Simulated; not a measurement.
# WS2: gaps at several levels of theory, part 4 of 4

How do gap and band edges of WS2 move from rung to rung, and at what price?

DFT PBE+D3(BJ), scalar-relativistic, plane waves, PAW. Steps at another level of theory say so in their titles or inputs.

### 6 Levels with PBE+D3(BJ)

input.yaml reads:

```yaml
crystal:
  lattice:
    - [3.1540865496, 0.0, 0.0]
    - [-1.5770432748, 2.7315190777, 0.0]
    - [0.0, 0.0, 12.1399214587]
  atoms:
    - { symbol: W, position: [0.3333333333, 0.6666666667, 0.25] }
    - { symbol: W, position: [0.6666666667, 0.3333333333, 0.75] }
    - { symbol: S, position: [0.3333333333, 0.6666666667, 0.6202876855] }
    - { symbol: S, position: [0.6666666667, 0.3333333333, 0.1202876855] }
    - { symbol: S, position: [0.3333333333, 0.6666666667, 0.8797123145] }
    - { symbol: S, position: [0.6666666667, 0.3333333333, 0.3797123145] }
basis:
  ecutwfc: 420
kpoints:
  mp_grid: { grid: [12, 12, 4] }
  band_path:
    path:
      - [0.0, 0.0, 0.0]
      - [0.5, 0.0, 0.0]
      - [0.3333333333, 0.3333333333, 0.0]
      - [0.0, 0.0, 0.5]
      - [0.5, 0.0, 0.5]
      - [0.3333333333, 0.3333333333, 0.5]
      - [0.174479, 0.174479, 0.0]
    npoints: 1
hamiltonian:
  xc: pbe
  dispersion: d3bj
scf:
  occupations: { method: gaussian, width: 0.02 }
  n_extra_bands: 6
output:
  forces: true
  stress: true
  eigenvalues: true
  write_density: true
  write_potential: true
  elf: true
  volumetric_format: npy
```

Launch:

```sh
$ dft run input.yaml --threads 2 --pin off --max-ram 5120MiB --backend cpu --events-out ev --progress --plain --runs-dir out
```

Standard output:

```text
Warning: RAYON_NUM_THREADS=2 ignored (pool sized by the plan → 2); use --threads N
scf.n_extra_bands = 6 over 26 filled bands (N_el = 52.0): the run solves 32 bands
Engine: dft, aarch64-unknown-linux-gnu
Pseudopotentials: kind: paw
Pseudopotential: W, paw, valence charge 14, recommended cutoff 420 eV (normal), W.paw
Pseudopotential: S, paw, valence charge 6, recommended cutoff 420 eV (normal), S.paw
Functional definition: PBE
  parameter kappa = 0.804
  parameter beta = 0.06672455060314922
  exchange = pbe_x(kappa = kappa, mu = beta*pi^2/3)
  correlation = pbe_c(beta = beta)
Crystal: 6 atoms, lattice volume = 104.591 Å³
Basis set: ecut = 420 eV, 2033 PW (Γ), exchange–correlation on 48×48×180 points (8 copies of the dense FFT grid, shifted against one another)
Bands: 32, of which v1, the nominal top of the filled ones, is band 26 counted from 1 (25 counted from 0)
Symmetry: 24 space group operations
Space group: P63/mmc (ITA 194), of the structure as read, at distance tolerance 4.7e-5 Å
k-points: 57 of 576
Non-local potential: W, projectors of the file, l = 0: 3, l = 1: 2, l = 2: 2, l = 3: 1
Non-local potential: S, projectors of the file, l = 0: 2, l = 1: 2, l = 2: 2
PAW form: soft (Blöchl's): semilocal exchange-correlation on the pseudo side does not see the compensation charge
PAW one-centre angular grid: W, 590 points (default); XC on 64 Gauss nodes
PAW one-centre angular grid: S, 110 points (default); XC on 64 Gauss nodes
Initial density: superposition of atomic densities (neutral atoms: chi_scale 0, normalization atom), corrected by the library's trained network
Initial wavefunctions: pseudopotential atomic-orbital guess
Functional: x = pbe(κ = 0.804, μ = 0.2195149727645171), c = pbe(β = 0.06672455060314922)
SCF iter   1: F=—  HF=-24385.309968 eV  |F-HF|=—  |Δ(HF+E_count)|=         —  Δρ=5.14e-3  dr2=1.04e-2  ethr=1.77e-3  ⟨swp⟩=6.6  Hψ=8658  notcnv=0
preconditioner: auto → Resta (q_TF=auto, 2.428 Å⁻¹)  ε∞=7.6  [insulator: Δε(μ)=0.888 eV  Ē_g=8.454 eV  σ=0.020 eV  W_gap=1.00  n_scr=26 (ndim 8)  ℏωp=21.8 eV  f_vac=0.012  D(μ)=0.00/eV (n_scr^D=0)  ε∞_Penn≈7.6]
SCF iter   2: F=—  HF=-24385.315520 eV  |F-HF|=—  |Δ(HF+E_count)|=   5.55e-3  Δρ=2.85e-3  dr2=2.47e-3  ethr=1.99e-5  ⟨swp⟩=2.1  Hψ=3159  notcnv=0  defer=82
SCF iter   3: F=—  HF=-24385.319898 eV  |F-HF|=—  |Δ(HF+E_count)|=   4.38e-3  Δρ=7.70e-4  dr2=3.86e-4  ethr=4.76e-6  ⟨swp⟩=2.0  Hψ=2804  notcnv=0  defer=82
SCF iter   4: F=—  HF=-24385.320134 eV  |F-HF|=—  |Δ(HF+E_count)|=   2.36e-4  Δρ=9.74e-5  dr2=1.89e-5  ethr=7.43e-7  ⟨swp⟩=2.0  Hψ=2565  notcnv=0  defer=82
SCF iter   5: F=—  HF=-24385.320195 eV  |F-HF|=—  |Δ(HF+E_count)|=   6.07e-5  Δρ=3.35e-5  dr2=1.34e-6  ethr=3.63e-8  ⟨swp⟩=2.0  Hψ=2527  notcnv=0  defer=82
SCF iter   6: F=—  HF=-24385.320196 eV  |F-HF|=—  |Δ(HF+E_count)|=   7.78e-7  Δρ=9.28e-6  dr2=1.03e-7  ethr=2.57e-9  ⟨swp⟩=2.0  Hψ=2693  notcnv=0  defer=82
SCF iter   7: F=-24385.320196 eV  HF=-24385.320196 eV  |F-HF|=3.27e-9  |Δ(HF+E_count)|=   8.52e-8  Δρ=1.53e-6  dr2=2.57e-9  ethr=1.92e-10  ⟨swp⟩=12.8  Hψ=12894  notcnv=0
SCF 1 converged in 7 iterations: F = -24385.320196 eV  dr2 = 2.57e-9
NSCF: frozen V_eff on 7 k-points
SCF converged after 7 iterations
Free energy (F): -24385.320196 eV
Harris-Foulkes:  -24385.320196 eV  (|F-HF|=3.27e-9)
Internal energy: -24385.320196 eV  (E = F + TS)
E sigma→0 (E₀):  -24385.320196 eV
Fermi energy:    12.517007 eV
--- Per-component energies (eV) ---
  E_band       = -357.239960
  E_kinetic    = 1334.641838
  E_local      = -3359.452604  (includes V_loc(G=0)·N_el)
  E_nonlocal   = 114.824892
  E_hartree    = 1327.186533
  E_xc         = -925.246898
  E_vxc        = -831.362534  (∫ρ·V_xc dr)
  E_paw        = -19526.335816  (= ΣΔE_a)
  E_vpaw       = -270.266144  (= ΣTr[D̂ρ^β])
  E_aug_tail   = -0.000123  (compensation charges beyond the density's cutoff)
  E_ewald      = -3348.326380
  E_disp       = -2.611638  (pairwise vdW)
  E_smearing   = -0.000000  (= −TS)
  E_closure    = -0.000000  (closes the sum)
  Σ components = -24385.320196   (vs F -24385.320196, Δ=0.00e0)
--- Forces (eV/Å), atoms counted from 1 ---
  atom   1  W      0.00000000    -0.00000000     0.00000000
  atom   2  W      0.00000000     0.00000000    -0.00000000
  atom   3  S     -0.00000000    -0.00000000    -0.00011541
  atom   4  S     -0.00000000     0.00000000    -0.00011541
  atom   5  S      0.00000000    -0.00000000     0.00011541
  atom   6  S     -0.00000000     0.00000000     0.00011541
  max |Σ_I F_I| component: 9.25e-18 eV/Å
--- Stress (GPa, compression-positive) ---
        0.000681       0.000000      -0.000000
       -0.000000       0.000681      -0.000000
       -0.000000      -0.000000      -0.000426
  P = ⅓ Tr σ = 0.0003 GPa (0.003 kbar)
--- Band table (eV; the first three rows and the last of 57) ---
  k-point 0: bands = ["-62.5176", "-62.5176", "-26.8185", "-26.8184", "-26.6363", "-26.6363", "-26.6363", "-26.6363", "-3.6374", "-3.3536", "-2.1294", "-1.6005", "4.3060", "5.5104", "8.0797", "8.5560", "8.5560", "8.5742", "8.5742", "9.7821", "9.7821", "9.8504", "9.8504", "10.6531", "10.7745", "12.0728", "14.3210", "14.3210", "14.3341", "14.3341", "14.3401", "14.3401"]
  k-point 1: bands = ["-62.5176", "-62.5176", "-26.8185", "-26.8184", "-26.6363", "-26.6363", "-26.6363", "-26.6363", "-3.6042", "-3.4068", "-2.0429", "-1.6725", "4.4462", "5.2732", "8.4036", "8.5586", "8.5586", "8.5715", "8.5715", "9.7921", "9.7921", "9.8404", "9.8404", "9.9421", "11.3383", "11.9993", "14.3094", "14.3094", "14.3162", "14.3162", "14.3962", "14.3962"]
  k-point 2: bands = ["-62.5176", "-62.5176", "-26.8184", "-26.8184", "-26.6363", "-26.6363", "-26.6363", "-26.6363", "-3.5148", "-3.5148", "-1.8511", "-1.8511", "4.8181", "4.8181", "8.5649", "8.5649", "8.5649", "8.5649", "9.1224", "9.1224", "9.8162", "9.8162", "9.8162", "9.8162", "11.7639", "11.7639", "14.3076", "14.3076", "14.3076", "14.3076", "14.4746", "14.4746"]
  k-point 56: bands = ["-62.4961", "-62.4961", "-26.9093", "-26.9093", "-26.8737", "-26.8737", "-26.7414", "-26.7414", "-0.9507", "-0.9507", "-0.8874", "-0.8874", "5.5091", "5.5091", "5.9091", "5.9091", "6.8276", "6.8276", "7.2023", "7.2023", "8.2851", "8.2851", "8.8996", "8.8996", "11.3629", "11.3629", "13.3305", "13.3305", "14.5714", "14.5714", "15.4334", "15.4334"]
```

Wall time 6.6 s (2 threads of Arm Neoverse V2, shared host); peak memory 0.45 GiB.

Levels at named points, in eV from the top of the last band filled by count:

```
  point  band 24  band 25  band 26  band 27  band 28  band 29
      Γ    -1.42    -1.30     0.00     2.25     2.25     2.26
      M    -1.79    -1.79    -1.57     2.27     2.32     2.53
      K    -2.94    -0.81    -0.57     1.26     1.26     1.91
      A    -2.26    -0.31    -0.31     2.23     2.23     2.23
      L    -1.91    -1.66    -1.66     2.29     2.29     2.73
      H    -3.17    -0.71    -0.71     1.26     1.26     2.50
bottom*    -1.98    -1.60    -1.56     0.88     1.83     2.07
```

* Points where the relaxation's level has its edges, typed into the path; another level's edges can lie beside them.

### 7 The run at r2SCAN

Edit input.yaml of step 6 so:

```diff
@@ -13,3 +13,3 @@
 basis:
-  ecutwfc: 420
+  ecutwfc: 500
 kpoints:
@@ -27,4 +27,3 @@
 hamiltonian:
-  xc: pbe
-  dispersion: d3bj
+  xc: r2scan
 scf:
@@ -36,5 +35 @@
   eigenvalues: true
-  write_density: true
-  write_potential: true
-  elf: true
-  volumetric_format: npy
```

Launch:

```sh
$ dft run input.yaml --threads 2 --pin off --max-ram 5120MiB --backend cpu --events-out ev --progress --plain --runs-dir out
```

Standard output:

```text
Warning: RAYON_NUM_THREADS=2 ignored (pool sized by the plan → 2); use --threads N
scf.n_extra_bands = 6 over 26 filled bands (N_el = 52.0): the run solves 32 bands
[... 2 set-up lines as earlier in the session ...]
Pseudopotential: W, paw, valence charge 14, recommended cutoff 500 eV (meta_gga), W.paw
Pseudopotential: S, paw, valence charge 6, recommended cutoff 500 eV (meta_gga), S.paw
Functional definition: r2SCAN
  parameter k0 = 0.174
  parameter k1 = 0.065
  parameter a1 = 4.9479
  exchange = r2scan_x(k0 = k0, k1 = k1, a1 = a1)
  correlation = r2scan_c
Crystal: 6 atoms, lattice volume = 104.591 Å³
Basis set: ecut = 500 eV, 2625 PW (Γ), exchange–correlation on 96×96×360 points (64 copies of the dense FFT grid, shifted against one another)
Bands: 32, of which v1, the nominal top of the filled ones, is band 26 counted from 1 (25 counted from 0)
[... 2 set-up lines as earlier in the session ...]
k-points: 57 of 576
[... 3 set-up lines as earlier in the session ...]
PAW frozen core: W, regenerated for the run's functional (the file was generated under x = pbe(κ = 0.804, μ = 0.2195149727645171), c = pbe(β = 0.06672455060314922))
PAW frozen core: S, regenerated for the run's functional (the file was generated under x = pbe(κ = 0.804, μ = 0.2195149727645171), c = pbe(β = 0.06672455060314922))
PAW one-centre angular grid: W, 590 points (default); XC on 160 Gauss nodes
PAW one-centre angular grid: S, 302 points (default); XC on 160 Gauss nodes
[... 2 set-up lines as earlier in the session ...]
Functional: x = r2scan, c = r2scan; τ floored in thin density (d = 2e-4 eV/Å³)
SCF iter   1: F=—  HF=-24423.058042 eV  |F-HF|=—  |Δ(HF+E_count)|=         —  Δρ=7.92e-3  dr2=3.73e-2  dr2_τ=1.64e-1  ethr=1.77e-3  ⟨swp⟩=6.9  Hψ=8859  notcnv=0
preconditioner: auto → Resta (q_TF=auto, 2.428 Å⁻¹)  ε∞=7.0  [insulator: Δε(μ)=0.985 eV  Ē_g=8.897 eV  σ=0.020 eV  W_gap=1.00  n_scr=26 (ndim 8)  ℏωp=21.8 eV  f_vac=0.011  D(μ)=0.00/eV (n_scr^D=0)  ε∞_Penn≈7.0]
SCF iter   2: F=—  HF=-24423.201975 eV  |F-HF|=—  |Δ(HF+E_count)|=   1.44e-1  Δρ=4.81e-3  dr2=1.61e-2  dr2_τ=1.62e-3  ethr=7.18e-5  ⟨swp⟩=2.8  Hψ=3677  notcnv=0  defer=84
SCF iter   3: F=—  HF=-24423.207042 eV  |F-HF|=—  |Δ(HF+E_count)|=   5.07e-3  Δρ=2.64e-3  dr2=3.62e-3  dr2_τ=3.15e-4  ethr=3.09e-5  ⟨swp⟩=2.5  Hψ=2635  notcnv=0  defer=84
SCF iter   4: F=—  HF=-24423.210257 eV  |F-HF|=—  |Δ(HF+E_count)|=   3.21e-3  Δρ=2.74e-4  dr2=1.02e-4  dr2_τ=5.33e-6  ethr=6.96e-6  ⟨swp⟩=2.0  Hψ=3026  notcnv=0  defer=84
SCF iter   5: F=—  HF=-24423.210290 eV  |F-HF|=—  |Δ(HF+E_count)|=   3.37e-5  Δρ=6.93e-5  dr2=7.26e-6  dr2_τ=2.12e-7  ethr=1.97e-7  ⟨swp⟩=2.4  Hψ=2916  notcnv=0  defer=84
SCF iter   6: F=—  HF=-24423.210292 eV  |F-HF|=—  |Δ(HF+E_count)|=   1.28e-6  Δρ=1.23e-5  dr2=2.81e-7  dr2_τ=1.38e-8  ethr=1.40e-8  ⟨swp⟩=2.0  Hψ=2725  notcnv=0  defer=84
SCF iter   7: F=-24423.210292 eV  HF=-24423.210292 eV  |F-HF|=4.64e-9  |Δ(HF+E_count)|=   9.81e-8  Δρ=2.25e-6  dr2=3.63e-9  dr2_τ=3.35e-10  ethr=1.92e-10  ⟨swp⟩=9.6  Hψ=8593  notcnv=0
SCF 1 converged in 7 iterations: F = -24423.210292 eV  dr2 = 3.63e-9
NSCF: frozen V_eff on 7 k-points
SCF converged after 7 iterations
Free energy (F): -24423.210292 eV
Harris-Foulkes:  -24423.210292 eV  (|F-HF|=4.64e-9)
Internal energy: -24423.210292 eV  (E = F + TS)
E sigma→0 (E₀):  -24423.210292 eV
Fermi energy:    12.452846 eV
--- Per-component energies (eV) ---
  E_band       = -398.004537
  E_kinetic    = 1335.062685
  E_local      = -3359.144643  (includes V_loc(G=0)·N_el)
  E_nonlocal   = 115.662413
  E_hartree    = 1327.120095
  E_xc         = -867.520409
  E_vxc        = -901.014621  (∫ρ·V_xc dr)
  E_paw        = -19624.448993  (= ΣΔE_a)
  E_vpaw       = -287.234652  (= ΣTr[D̂ρ^β])
  E_aug_tail   = -0.000095  (compensation charges beyond the density's cutoff)
  E_vtau       = 44.423404  (kinetic-family band-sum trace: ∫τ·v_τ [+ j·A + Jᵃ·Aᵃ] dr)
  E_ewald      = -3348.326380
  E_core_change = -1.614965  (= ΣΔE_core)
  E_smearing   = -0.000000  (= −TS)
  E_closure    = -0.000000  (closes the sum)
  Σ components = -24423.210292   (vs F -24423.210292, Δ=0.00e0)
--- Forces (eV/Å), atoms counted from 1 ---
  atom   1  W      0.00000000    -0.00000000     0.00000000
  atom   2  W     -0.00000000     0.00000000    -0.00000000
  atom   3  S      0.00000000     0.00000000     0.28600162
  atom   4  S     -0.00000000     0.00000000     0.28600162
  atom   5  S      0.00000000    -0.00000000    -0.28600162
  atom   6  S      0.00000000    -0.00000000    -0.28600162
  max |Σ_I F_I| component: 5.78e-18 eV/Å
--- Stress (GPa, compression-positive) ---
        2.701387       0.000000      -0.000000
        0.000000       2.701387      -0.000000
       -0.000000      -0.000000       1.192464
  P = ⅓ Tr σ = 2.1984 GPa (21.984 kbar)
--- Band table (eV; the first three rows and the last of 57) ---
  k-point 0: bands = ["-64.6182", "-64.6182", "-28.2719", "-28.2718", "-28.0835", "-28.0835", "-28.0835", "-28.0835", "-4.4968", "-4.2052", "-2.9204", "-2.3789", "3.8709", "5.1232", "7.7712", "8.2504", "8.2504", "8.2705", "8.2705", "9.5155", "9.5155", "9.5873", "9.5873", "10.4082", "10.6166", "11.9556", "14.3406", "14.3406", "14.3531", "14.3531", "14.3674", "14.3674"]
  k-point 1: bands = ["-64.6182", "-64.6182", "-28.2719", "-28.2719", "-28.0835", "-28.0835", "-28.0835", "-28.0835", "-4.4626", "-4.2596", "-2.8320", "-2.4526", "4.0162", "4.8757", "8.1086", "8.2532", "8.2532", "8.2674", "8.2674", "9.5260", "9.5260", "9.5768", "9.5768", "9.7046", "11.1716", "11.8754", "14.3303", "14.3303", "14.3470", "14.3470", "14.4102", "14.4102"]
  k-point 2: bands = ["-64.6182", "-64.6182", "-28.2719", "-28.2719", "-28.0835", "-28.0835", "-28.0835", "-28.0835", "-4.3705", "-4.3705", "-2.6356", "-2.6356", "4.4022", "4.4022", "8.2602", "8.2602", "8.2602", "8.2602", "8.8553", "8.8553", "9.5514", "9.5514", "9.5514", "9.5514", "11.6216", "11.6216", "14.3347", "14.3347", "14.3347", "14.3347", "14.4849", "14.4849"]
  k-point 56: bands = ["-64.5943", "-64.5943", "-28.3731", "-28.3731", "-28.3362", "-28.3362", "-28.1882", "-28.1882", "-1.7173", "-1.7173", "-1.6504", "-1.6504", "5.1293", "5.1293", "5.5257", "5.5257", "6.4882", "6.4882", "6.8559", "6.8559", "7.9698", "7.9698", "8.5962", "8.5962", "11.1955", "11.1955", "13.2905", "13.2905", "14.6067", "14.6067", "15.5103", "15.5103"]
```

Wall time 12 s (2 threads of Arm Neoverse V2, shared host); peak memory 0.67 GiB.

Levels at named points, in eV from the top of the last band filled by count:

| point | band 24 | band 25 | band 26 | band 27 | band 28 | band 29 |
| --- | --- | --- | --- | --- | --- | --- |
| Γ | -1.55 | -1.34 | 0.00 | 2.39 | 2.39 | 2.40 |
| M | -1.94 | -1.88 | -1.65 | 2.38 | 2.44 | 2.65 |
| K | -3.13 | -0.87 | -0.62 | 1.33 | 1.33 | 2.05 |
| A | -2.40 | -0.33 | -0.33 | 2.38 | 2.38 | 2.38 |
| L | -2.07 | -1.75 | -1.75 | 2.41 | 2.41 | 2.84 |
| H | -3.36 | -0.76 | -0.76 | 1.33 | 1.33 | 2.65 |
| bottom* | -2.12 | -1.68 | -1.64 | 0.99 | 1.95 | 2.19 |

* Points where the relaxation's level has its edges, typed into the path; another level's edges can lie beside them.

### 8 Levels with PBE+D3(BJ), spin-orbit coupling

Edit input.yaml of step 7 so:

```diff
@@ -13,3 +13,3 @@
 basis:
-  ecutwfc: 500
+  ecutwfc: 420
 kpoints:
@@ -27,9 +27,15 @@
 hamiltonian:
-  xc: r2scan
+  xc: pbe
+  dispersion: d3bj
 scf:
   occupations: { method: gaussian, width: 0.02 }
-  n_extra_bands: 6
+  n_extra_bands: 12
 output:
-  forces: true
-  stress: true
   eigenvalues: true
+  write_density: true
+  write_potential: true
+  elf: true
+  volumetric_format: npy
+magnetization:
+  noncollinear: true
+  spin_orbit: true
```

Launch:

```sh
$ dft run input.yaml --threads 2 --pin off --max-ram 5120MiB --backend cpu --events-out ev --progress --plain --runs-dir out
```

Standard output, shortened:

```text
Warning: RAYON_NUM_THREADS=2 ignored (pool sized by the plan → 2); use --threads N
scf.n_extra_bands = 12 over 52 filled bands (N_el = 52.0): the run solves 64 bands
[...]
Pseudopotentials: kind: paw_fr
Pseudopotential: W, paw_fr, valence charge 14, recommended cutoff 420 eV (normal), W.paw#standard-fr
Pseudopotential: S, paw_fr, valence charge 6, recommended cutoff 420 eV (normal), S.paw#standard-fr
[... 1 set-up line as earlier in the session ...]
[...]
  site 1: m = (+0.0000, +0.0000, +0.0000) μB, |m| = 0.0000 μB  (R = 0.99 Å)
  site 2: m = (+0.0000, +0.0000, +0.0000) μB, |m| = 0.0000 μB  (R = 0.99 Å)
  site 3: m = (+0.0000, +0.0000, +0.0000) μB, |m| = 0.0000 μB  (R = 0.99 Å)
  site 4: m = (+0.0000, +0.0000, +0.0000) μB, |m| = 0.0000 μB  (R = 0.99 Å)
  site 5: m = (+0.0000, +0.0000, +0.0000) μB, |m| = 0.0000 μB  (R = 0.99 Å)
Free energy (F): -24434.533172 eV
[...]
E sigma→0 (E₀):  -24434.533172 eV
Fermi energy:    12.516171 eV
[...]
--- Band table (eV; the first three rows and the last of 57) ---
[...]
```

Wall time 48 s (2 threads of Arm Neoverse V2, shared host); peak memory 0.89 GiB.

Levels at named points, in eV from the top of the last band filled by count:

```csv
point,band 50,band 51,band 52,band 53,band 54,band 55
Γ,-1.27,0.00,0.00,2.10,2.10,2.15
M,-1.65,-1.55,-1.55,2.15,2.15,2.19
K,-0.95,-0.46,-0.46,1.18,1.18,1.23
A,-0.31,-0.31,-0.31,2.15,2.15,2.15
L,-1.61,-1.61,-1.61,2.18,2.18,2.18
H,-0.93,-0.52,-0.52,1.19,1.19,1.23
bottom*,-1.71,-1.47,-1.47,0.84,0.84,1.80
```

* Points where the relaxation's level has its edges, typed into the path; another level's edges can lie beside them.

### 9 All levels side by side

```csv
level,k mesh,gap (eV),least direct gap (eV),top at,bottom at,CPU time (s)
PBE+D3(BJ),12×12×4,0.88,1.83,Γ,"(0.17, 0.17, 0.00)",13
r2SCAN,12×12×4,0.99,1.96,Γ,"(0.17, 0.17, 0.00)",24
"PBE+D3(BJ), spin-orbit coupling",12×12×4,0.84,1.64,Γ,"(0.17, 0.17, 0.00)",95
```

Gaps are by band count over the mesh and the named points; a gap of 0 means that the bands overlap or touch.

### 10 Results

The summary covers parts 1 to 4. Changes of volume or cell count from the first structure of part 1.

```
                            quantity                                                                        value
                        relaxed cell  a = 3.154 Å, b = 3.154 Å, c = 12.140 Å, α = 90.00°, β = 90.00°, γ = 120.00°
                space group (0.01 Å)                                                           P6_3/mmc (No. 194)
                              volume                                                                17.43 Å³/atom
                     gap, PBE+D3(BJ)                                                            0.88 eV, indirect
                         gap, r2SCAN                                                            0.99 eV, indirect
gap, PBE+D3(BJ), spin-orbit coupling                                                            0.84 eV, indirect
```

In words: Relaxation lowered the volume by 4.5 %. The shape changed too: the edges of the input's cell moved by -0.7, -0.7, -3.1 %. Measured lattice constant a of WS2: 3.1532 Å (quoted in “Random anion distribution in MSxSe2−x (M = Mo, W) crystals and nanosheets”, 2018, pmc:9078701). This calculation gives 3.154 Å (0.0 %). A measured lattice constant c of WS2 is 12.323 Å (quoted in “Random anion distribution in MSxSe2−x (M = Mo, W) crystals and nanosheets”, 2018, pmc:9078701); the calculated 12.140 Å misses it by -1.5 %. 2 values of this kind are on record (12.32 to 12.323 Å); this one was drawn at random among those near their median, those with a stated uncertainty first. That is the cell relaxed with PBE+D3(BJ), without thermal expansion or zero-point motion. The gap runs from 0.84 eV (PBE+D3(BJ), spin-orbit coupling) to 0.99 eV (r2SCAN). PBE+D3(BJ), spin-orbit coupling took about 7.3 times the CPU time of PBE+D3(BJ), on unlike meshes where the table says so. Only the runs so marked include spin-orbit coupling; the others lack it, which matters for elements this heavy.

The gaps are Kohn-Sham values of a semilocal functional, not quasiparticle or optical gaps. Such gaps usually fall short of the measured ones.
